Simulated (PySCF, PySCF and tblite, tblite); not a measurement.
# C₇H₁₂O₂: conformers and averaged spectra, part 2 of 2

PySCF and tblite. Atoms count from 0. The steps go on from the part before.

### 9 Couplings, conformer 1: B3LYP/pcSseg-1+pcJ-1

Job settings and geometry (Å):

```
{"job": {"xc": "B3LYP", "basis": {"default": "pcSseg-1", "H": "pcJ-1"}, "nuclei": ["H", "F", "P", "Si", "B"], "kind": "j"}, "charge": 0, "multiplicity": 1}
C      3.165165     1.056659    -0.481004
C      2.086038     0.029042    -0.659719
O      2.215895    -1.022952    -1.228822
O      0.937459     0.437054    -0.101975
C     -0.186575    -0.454668    -0.196544
C     -0.121780    -1.492831     0.919312
C     -0.631694    -0.723888     2.133894
C     -1.820997     0.060023     1.571144
C     -1.442550     0.370812     0.106005
H      4.092717     0.699146    -0.941391
H      2.855593     2.006498    -0.940538
H      3.322734     1.250179     0.589892
H     -0.173052    -0.907212    -1.198046
H     -0.811874    -2.316691     0.670817
H      0.881666    -1.928204     1.024016
H      0.152200    -0.029872     2.478932
H     -0.899157    -1.369088     2.983885
H     -2.047673     0.965721     2.152157
H     -2.725782    -0.568538     1.601702
H     -2.253821     0.108450    -0.588863
H     -1.213746     1.434130    -0.054074
```

Output:

```text
coarse grid: 17216 points
cycle   1  E = -424.1255120642  dE =  1.201e+00  |g| = 1.015e+00  |ddm| = 3.578e+00
cycle   2  E = -423.7086540821  dE =  4.169e-01  |g| = 1.802e+00  |ddm| = 2.004e+00
cycle   3  E = -424.3027606461  dE = -5.941e-01  |g| = 3.335e-01  |ddm| = 1.491e+00
cycle   4  E = -424.3228851037  dE = -2.012e-02  |g| = 1.066e-01  |ddm| = 2.848e-01
cycle   5  E = -424.3245971118  dE = -1.712e-03  |g| = 3.475e-02  |ddm| = 7.767e-02
cycle   6  E = -424.3248460528  dE = -2.489e-04  |g| = 7.133e-03  |ddm| = 2.577e-02
cycle   7  E = -424.3248560808  dE = -1.003e-05  |g| = 1.771e-03  |ddm| = 6.288e-03
cycle   8  E = -424.3248567265  dE = -6.457e-07  |g| = 4.625e-04  |ddm| = 1.857e-03
final grid: 165336 points
cycle   9  E = -424.4193832327  dE = -6.568e-05  |g| = 7.410e-03  |ddm| = 3.452e-02
cycle  10  E = -424.4193704328  dE =  1.280e-05  |g| = 1.077e-02  |ddm| = 1.287e-02
cycle  11  E = -424.4193954355  dE = -2.500e-05  |g| = 1.418e-03  |ddm| = 7.922e-03
cycle  12  E = -424.4193957503  dE = -3.148e-07  |g| = 5.058e-04  |ddm| = 1.182e-03
cycle  13  E = -424.4193957873  dE = -3.704e-08  |g| = 2.250e-04  |ddm| = 4.379e-04
cycle  14  E = -424.4193957964  dE = -9.047e-09  |g| = 4.692e-05  |ddm| = 1.681e-04
cycle  15  E = -424.4193957968  dE = -3.884e-10  |g| = 1.222e-05  |ddm| = 4.494e-05
converged SCF energy = -424.4193957968

Indirect spin-spin couplings (Hz)
  i      j    bonds     total        FC       PSO       DSO        SD
  9 H   10 H    2    -13.208   -13.065     2.459    -2.602         -
  9 H   11 H    2    -13.092   -12.950     2.450    -2.592         -
  9 H   12 H    5     -0.330    -0.130     0.868    -1.067         -
 10 H   11 H    2    -19.808   -19.763     2.226    -2.270         -
 10 H   14 H    6     -0.192    -0.029     0.737    -0.900         -
 11 H   13 H    6     -0.170    -0.019     0.762    -0.913         -
 11 H   19 H    6     -0.157    -0.011     0.791    -0.938         -
 12 H   13 H    3      5.102     5.008    -0.452     0.546         -
 12 H   14 H    3      0.672     0.754     0.354    -0.435         -
 12 H   15 H    4     -0.811    -0.522     1.494    -1.783         -
 12 H   16 H    4      0.463     0.697     1.501    -1.735         -
 12 H   17 H    4     -0.686    -0.430     1.572    -1.828         -
 12 H   18 H    4     -0.241    -0.069     0.807    -0.979         -
 12 H   19 H    3      8.048     7.940    -0.608     0.716         -
 12 H   20 H    3      0.596     0.785     0.993    -1.181         -
 13 H   14 H    2    -15.267   -15.322     1.699    -1.644         -
 13 H   15 H    3     15.560    15.941     2.168    -2.548         -
 13 H   16 H    3      6.777     6.824     0.050    -0.097         -
 13 H   17 H    4     -0.596    -0.328     1.495    -1.763         -
 13 H   18 H    4     -0.202    -0.280    -0.814     0.892         -
 13 H   19 H    4      0.277     0.312    -0.202     0.167         -
 14 H   15 H    3      6.127     6.124    -0.161     0.164         -
 14 H   16 H    3      0.528     0.665     0.597    -0.735         -
 14 H   17 H    4      1.452     1.687     1.523    -1.758         -
 14 H   18 H    4     -0.826    -0.581     1.381    -1.626         -
 14 H   19 H    4     -0.803    -0.539     1.483    -1.748         -
 14 H   20 H    4      1.741     2.020     1.468    -1.747         -
 15 H   16 H    2    -13.464   -13.462     1.911    -1.913         -
 15 H   17 H    3      8.902     8.902    -0.230     0.231         -
 15 H   18 H    3     13.897    14.269     2.116    -2.488         -
 15 H   19 H    4     -0.842    -0.562     1.595    -1.875         -
 15 H   20 H    4     -0.374    -0.301    -0.012    -0.061         -
 16 H   17 H    3      0.357     0.564     0.869    -1.075         -
 16 H   18 H    3      8.026     8.039    -0.139     0.126         -
 16 H   19 H    4      0.281     0.517     1.320    -1.556         -
 16 H   20 H    4     -1.034    -0.776     1.543    -1.802         -
 17 H   18 H    2    -14.539   -14.522     1.977    -1.994         -
 17 H   19 H    3      2.574     2.847     1.336    -1.609         -
 17 H   20 H    3     11.489    11.434    -0.418     0.473         -
 18 H   19 H    3     13.655    13.593    -0.529     0.591         -
 18 H   20 H    3      8.474     8.792     1.774    -2.092         -
 19 H   20 H    2    -16.540   -16.564     1.830    -1.806         -
```

Run time: 74 s. Hardware: 1 thread of Arm Neoverse V1, shared host; peak memory 1.4 GiB.

In short: HOMO -7.54 eV, LUMO 0.17 eV; dipole 2.01 D.

### 10 Couplings, conformer 2: B3LYP/pcSseg-1+pcJ-1

Job settings and geometry (Å):

```
{"job": {"xc": "B3LYP", "basis": {"default": "pcSseg-1", "H": "pcJ-1"}, "nuclei": ["H", "F", "P", "Si", "B"], "kind": "j"}, "charge": 0, "multiplicity": 1}
C      3.280400    -0.559057     0.215619
C      1.854429    -0.289769     0.601886
O      1.201349    -0.976920     1.345283
O      1.406921     0.822981     0.012991
C      0.063928     1.266122     0.247474
C     -1.009676     0.309497    -0.296285
C     -2.176229     0.462204     0.677539
C     -1.480888     0.602679     2.031074
C     -0.296091     1.521330     1.729081
H      3.606280    -1.509891     0.651700
H      3.376584    -0.586210    -0.878808
H      3.921026     0.258879     0.577012
H      0.040768     2.213522    -0.307609
H     -1.270188     0.526768    -1.342620
H     -0.629966    -0.720816    -0.248945
H     -2.882674    -0.380226     0.631921
H     -2.749626     1.378154     0.448712
H     -1.104485    -0.379510     2.353694
H     -2.139352     0.994327     2.820765
H     -0.588606     2.576964     1.844089
H      0.562322     1.353133     2.392985
```

Output:

```text
coarse grid: 17216 points
cycle   1  E = -424.1204702538  dE =  1.209e+00  |g| = 1.016e+00  |ddm| = 3.564e+00
cycle   2  E = -423.6880490130  dE =  4.324e-01  |g| = 1.820e+00  |ddm| = 2.047e+00
cycle   3  E = -424.2950291011  dE = -6.070e-01  |g| = 3.579e-01  |ddm| = 1.560e+00
cycle   4  E = -424.3185177282  dE = -2.349e-02  |g| = 1.004e-01  |ddm| = 2.924e-01
cycle   5  E = -424.3199391808  dE = -1.421e-03  |g| = 3.544e-02  |ddm| = 6.809e-02
cycle   6  E = -424.3201959031  dE = -2.567e-04  |g| = 7.750e-03  |ddm| = 2.651e-02
cycle   7  E = -424.3202082525  dE = -1.235e-05  |g| = 1.741e-03  |ddm| = 7.823e-03
cycle   8  E = -424.3202088641  dE = -6.115e-07  |g| = 4.809e-04  |ddm| = 1.742e-03
final grid: 165336 points
cycle   9  E = -424.4148091663  dE = -6.644e-05  |g| = 7.376e-03  |ddm| = 3.595e-02
cycle  10  E = -424.4147946159  dE =  1.455e-05  |g| = 1.123e-02  |ddm| = 1.337e-02
cycle  11  E = -424.4148210157  dE = -2.640e-05  |g| = 1.502e-03  |ddm| = 8.181e-03
cycle  12  E = -424.4148213803  dE = -3.645e-07  |g| = 4.900e-04  |ddm| = 1.216e-03
cycle  13  E = -424.4148214147  dE = -3.441e-08  |g| = 2.382e-04  |ddm| = 4.761e-04
cycle  14  E = -424.4148214250  dE = -1.030e-08  |g| = 3.774e-05  |ddm| = 1.655e-04
cycle  15  E = -424.4148214252  dE = -2.487e-10  |g| = 1.102e-05  |ddm| = 3.670e-05
converged SCF energy = -424.4148214252

Indirect spin-spin couplings (Hz)
  i      j    bonds     total        FC       PSO       DSO        SD
  9 H   10 H    2    -12.504   -12.356     2.468    -2.615         -
  9 H   11 H    2    -13.738   -13.603     2.440    -2.575         -
  9 H   12 H    5     -0.257    -0.031     1.190    -1.415         -
 10 H   11 H    2    -19.876   -19.829     2.235    -2.282         -
 10 H   20 H    6     -0.168    -0.010     0.713    -0.871         -
 11 H   13 H    6     -0.159    -0.009     0.748    -0.898         -
 11 H   14 H    6     -0.205    -0.036     0.763    -0.932         -
 12 H   13 H    3      9.492     9.395    -0.583     0.680         -
 12 H   14 H    3      9.104     9.443     1.824    -2.163         -
 12 H   15 H    4     -1.064    -0.821     1.438    -1.682         -
 12 H   16 H    4     -0.176    -0.210    -0.440     0.475         -
 12 H   17 H    4     -0.824    -0.519     1.547    -1.852         -
 12 H   19 H    3     12.688    12.519    -0.954     1.123         -
 12 H   20 H    3      2.547     2.786     1.257    -1.496         -
 13 H   14 H    2    -13.673   -13.745     1.702    -1.631         -
 13 H   15 H    3      0.426     0.596     0.724    -0.894         -
 13 H   16 H    3      7.528     7.554    -0.082     0.056         -
 13 H   17 H    4     -0.640    -0.387     1.408    -1.662         -
 13 H   18 H    4      1.025     1.264     1.552    -1.792         -
 13 H   19 H    4     -0.307    -0.097     0.972    -1.181         -
 13 H   20 H    4     -0.787    -0.502     1.627    -1.911         -
 14 H   15 H    3      8.069     8.040    -0.284     0.312         -
 14 H   16 H    3     15.080    15.430     2.065    -2.416         -
 14 H   18 H    4     -0.763    -0.520     1.348    -1.591         -
 14 H   19 H    4     -0.880    -0.594     1.577    -1.862         -
 15 H   16 H    2    -13.722   -13.705     1.951    -1.968         -
 15 H   17 H    3      6.468     6.481    -0.087     0.073         -
 15 H   18 H    3      0.632     0.806     0.706    -0.880         -
 15 H   19 H    4     -0.683    -0.421     1.446    -1.708         -
 15 H   20 H    4      1.862     2.098     1.472    -1.708         -
 16 H   17 H    3     14.932    15.309     2.165    -2.542         -
 16 H   18 H    3      6.527     6.570     0.010    -0.053         -
 16 H   19 H    4     -0.171    -0.221    -0.667     0.718         -
 16 H   20 H    4     -0.713    -0.459     1.446    -1.700         -
 17 H   18 H    2    -13.105   -13.097     1.929    -1.937         -
 17 H   19 H    3     13.071    13.422     2.024    -2.375         -
 17 H   20 H    3      9.901     9.832    -0.579     0.648         -
 18 H   19 H    3      8.275     8.269    -0.226     0.232         -
 18 H   20 H    3      0.435     0.608     0.800    -0.973         -
 19 H   20 H    2    -15.667   -15.734     1.700    -1.634         -
```

Wall time 79 s (1 thread of Arm Neoverse V1, shared host); peak memory 1.4 GiB.

This run: HOMO -7.47 eV, LUMO 0.11 eV; dipole 1.63 D.

### 11 The ensemble: properties at wB97X-D/pcSseg-1 in chloroform

Job settings and geometry (Å):

```
{"job": {"study": "conf", "smiles": "CC(=O)OC1CCCC1", "search": {"seed": 4355, "n_embed": 150, "ff_keep": 22, "window": 3.0, "nmax": 7, "temps": [250, 273.15, 298.15, 323.15, 373.15], "t_ref": 298.15, "order": 0.001, "geom": true}, "level": {"nmr": {"xc": "wB97X-D", "basis": "pcSseg-1", "solvent": "chloroform"}, "sp": {"xc": "PBE0", "basis": "def2-SVPD", "solvent": "chloroform"}, "j": {"xc": "B3LYP", "basis": {"default": "pcSseg-1", "H": "pcJ-1"}, "nuclei": ["H", "F", "P", "Si", "B"], "top": 4}}, "kind": "conf"}, "charge": 0, "multiplicity": 1}
C      3.165165     1.056659    -0.481004
C      2.086038     0.029042    -0.659719
O      2.215895    -1.022952    -1.228822
O      0.937459     0.437054    -0.101975
C     -0.186575    -0.454668    -0.196544
C     -0.121780    -1.492831     0.919312
C     -0.631694    -0.723888     2.133894
C     -1.820997     0.060023     1.571144
C     -1.442550     0.370812     0.106005
H      4.092717     0.699146    -0.941391
H      2.855593     2.006498    -0.940538
H      3.322734     1.250179     0.589892
H     -0.173052    -0.907212    -1.198046
H     -0.811874    -2.316691     0.670817
H      0.881666    -1.928204     1.024016
H      0.152200    -0.029872     2.478932
H     -0.899157    -1.369088     2.983885
H     -2.047673     0.965721     2.152157
H     -2.725782    -0.568538     1.601702
H     -2.253821     0.108450    -0.588863
H     -1.213746     1.434130    -0.054074
```

Output:

```text
conformer  sym    E(xTB)   E(DFT)   G(298.15 K)  weight  dipole/D
    1     C1      0.000    0.000    0.000   0.9942    2.579
    2     C1      0.857    2.601    3.053   0.0057    2.119

mean shielding (ppm) by class
class atoms           250 K   273.15 K   298.15 K   323.15 K   373.15 K
  0 C  0            160.953    160.952    160.951    160.949    160.943
  1 C  1              6.617      6.617      6.617      6.616      6.616
  2 O  2            -95.341    -95.361    -95.388    -95.423    -95.514
  3 O  3             97.371     97.393     97.426     97.467     97.575
  4 C  4            107.305      107.3    107.293    107.285    107.262
  5 C  5,8          150.197      150.2    150.203    150.208    150.219
  6 C  6,7           158.67    158.666    158.661    158.655    158.639
  7 H  9,10,11        29.29      29.29      29.29      29.29      29.29
  8 H  12             26.53      26.53     26.531     26.533     26.536
  9 H  13,19         29.795     29.795     29.794     29.794     29.793
 10 H  14,20         29.678     29.677     29.677     29.676     29.675
 11 H  15,17         29.749     29.749     29.748     29.747     29.745
 12 H  16,18           29.9       29.9       29.9     29.901     29.902
```

The search (ETKDG and KDG, MMFF94s, GFN2-xTB) embedded 150 structures, kept 3 distinct ones after the force field and 2 after xTB; 2 were carried on (window 3.0 kcal/mol at the search's own energies). Energies: PBE0/def2-SVPD in chloroform with D3(BJ).

The conformers at 298 K:

```csv
no.,group,mirror pair,ΔE xTB,ΔE DFT,ΔG,weight (%),μ (D),O2–C1–O3–C4 (°),C1–O3–C4–C5 (°),"A, B, C (GHz)"
1,C1,yes,0.00,0.00,0.00,99.4,2.58,0,84,"3.48, 0.98, 0.95"
2,C1,yes,0.86,2.60,3.05,0.6,2.12,0,-65,"3.48, 1.09, 1.04"
```

Energies in kcal/mol. ΔG holds xTB vibrations and rotation, symmetry numbers and mirror pairs.

Weights (%) by temperature:

| no. | 250 K | 273 K | 298 K | 323 K | 373 K |
| --- | --- | --- | --- | --- | --- |
| 1 | 99.8 | 99.6 | 99.4 | 99.2 | 98.5 |
| 2 | 0.2 | 0.4 | 0.6 | 0.8 | 1.5 |

Other ways of weighting, at the same temperature:

```csv
scheme,1,2,mean μ (D)
DFT free energy,99,1,2.58
"DFT energy, symmetry counted",99,1,2.57
DFT energy alone,99,1,2.57
"xTB energy, symmetry counted",81,19,2.49
xTB free energy,90,10,2.53
lowest conformer only,100,0,2.58
equal weights,50,50,2.35
conformers found from three starts alone,100,0,2.58
```

Shifts against references run at the same level (¹³C TMS 185.3, ¹H TMS 31.36, ¹⁷O H2O 339.6 ppm of shielding), by class of atoms, at 298 K:

```
       atoms                                  environment  no. 1  no. 2  average  measured
          C1                        ester carbonyl carbon  178.7  178.7    178.7         –
          C4                           sp3 CH bonded to O   78.0   81.3     78.0      77.7
      C5, C8                            sp3 CH2 in a ring   35.1   33.4     35.1      33.8
      C6, C7                            sp3 CH2 in a ring   26.6   29.0     26.6      24.9
          C0                methyl carbon α to a carbonyl   24.3   25.1     24.3         –
         H12            hydrogen on an sp3 CH bonded to O   4.83   4.35     4.83         –
H9, H10, H11  hydrogen on a methyl carbon α to a carbonyl   2.07   2.06     2.07         –
    H14, H20             hydrogen on an sp3 CH2 in a ring   1.68   1.93     1.68         –
    H15, H17             hydrogen on an sp3 CH2 in a ring   1.61   1.94     1.61         –
    H13, H19             hydrogen on an sp3 CH2 in a ring   1.57   1.74     1.57         –
    H16, H18             hydrogen on an sp3 CH2 in a ring   1.46   1.32     1.46         –
          O2                        ester carbonyl oxygen  434.9  448.5    435.0         –
          O3                          ester alkoxy oxygen  242.3  226.2    242.2         –
```

Measured: solution, not stated per compound (mostly CDCl3 or CCl4); Pretsch, Buehlmann, Badertscher, Structure Determination of Organic Compounds, 4th ed. (2009).

Couplings (Hz, B3LYP/pcSseg-1+pcJ-1; one pair named for each class), from conformers that hold 100 % of the weight:

```
   pair  bonds  no. 1  no. 2  average
H13–H14      2  -15.9  -14.7    -15.9
 H9–H10      2  -15.4  -15.4    -15.4
H15–H16      2  -14.0  -13.4    -14.0
H13–H16      3   10.2    7.9     10.2
H13–H15      3    9.1    6.8      9.1
H15–H17      3    8.9    6.5      8.9
H14–H15      3    8.8    9.0      8.8
H16–H18      3    8.0    6.5      8.0
H15–H18      3    7.1    7.8      7.1
H12–H13      3    6.6   11.1      6.6
H14–H16      3    4.5    7.8      4.5
H14–H20      4    1.7    0.0      1.7
H14–H18      4   -0.9   -0.7     -0.9
H12–H15      4   -0.8   -0.9     -0.8
H13–H17      4   -0.7   -0.7     -0.7
H14–H17      4    0.5    0.9      0.5
```

Effective distances for nuclear Overhauser effects, ⟨r⁻⁶⟩^(−1/6) over all pairs of two classes (Å): H15···H16 1.97; H13···H14 1.98; H12···H13 2.41; H13···H16 2.61; H14···H15 2.70; H12···H14 2.73; H14···H16 3.11; H13···H15 3.22.

### 12 What came out

What follows sums up all 2 parts.

| quantity | value |
| --- | --- |
| conformers | 2; the first in weight is no. 1 (C1), 99 % at 298 K |
| root-mean-square dipole | 2.58 D |
| averaged ¹³C shifts (wB97X-D/pcSseg-1 in chloroform) | 178.7, 78.0, 35.1, 26.6, 24.3 ppm |
| averaged ¹H shifts (wB97X-D/pcSseg-1 in chloroform) | 4.83, 2.07, 1.68, 1.61, 1.57, 1.46 ppm |

In words: Conformer 1 leads with 99 % at 298 K, and its share goes from 100 % at 250 K to 98 % at 373 K. Against 3 measured ¹³C shifts the average misses by 1.1 ppm, the leading conformer alone by 1.1 ppm. Vibration is missing from the shifts, so part of that gap is not the functional's. 
